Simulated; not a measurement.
## SrMg under changes of volume

One of the cells (42.857 Å³/atom); the others are scaled copies at fixed shape and fractional positions:

```
CELL_PARAMETERS angstrom
0.00000 3.49951 3.49951
3.49951 0.00000 3.49951
3.49951 3.49951 0.00000
ATOMIC_POSITIONS crystal
Sr 0.50000 0.50000 0.50000
Mg 0.00000 0.00000 0.00000
```

The cell comes from a database or a generator and needn't be the stable form of this composition.

```yaml
Program: an electronic-structure code
Functional: PBE
Potentials_or_basis: built-in PAW
Cutoff: "420 eV (not typed: the program's choice for these potentials)"
k_mesh: 7 × 7 × 7
Occupations: fermi-dirac, width 0.05 eV
Spin: no spin polarisation
```

| volume (Å³/atom) | energy over the lowest point (meV/atom) | pressure (GPa) |
| --- | --- | --- |
| 40.286 | 10.94 | 1.2 |
| 41.143 | 5.33 | 0.8 |
| 42.000 | 1.76 | 0.5 |
| 42.857 | 0.04 | 0.1 |
| 43.714 | 0.00 | -0.2 |
| 44.571 | ? | ? |
| 45.429 | 4.38 | -0.7 |

Q: What does the run at 44.571 Å³/atom give?

A: Energy over the lowest point 1.49 meV/atom; pressure -0.4 GPa.

Worked out: A Birch-Murnaghan fit of order 3 (a polynomial in V^(-2/3)) to the other rows has its minimum at 43.30 Å³/atom with B0 = V·E''(V) = 15.1 GPa and B' = 3.8. It gives 1.49 meV/atom at 44.571 Å³/atom, against the run's 1.49, and -dE/dV = -0.4 GPa, against -0.4.

Energies are extrapolated to zero smearing.

Time and hardware: 7 timed runs behind this (PBE single point; inputs of 2 atoms) needed 1.2 to 2 s of wall time each (median 1.6 s), on 2 threads of Intel Xeon Platinum 8259CL (Skylake/Cascade Lake). Launch command: `dft run input.yaml --threads 2 --pin off --max-ram 5120MiB --backend cpu --events-out ev --progress --plain --runs-dir out`. The hosts were shared, and the program was a development build.
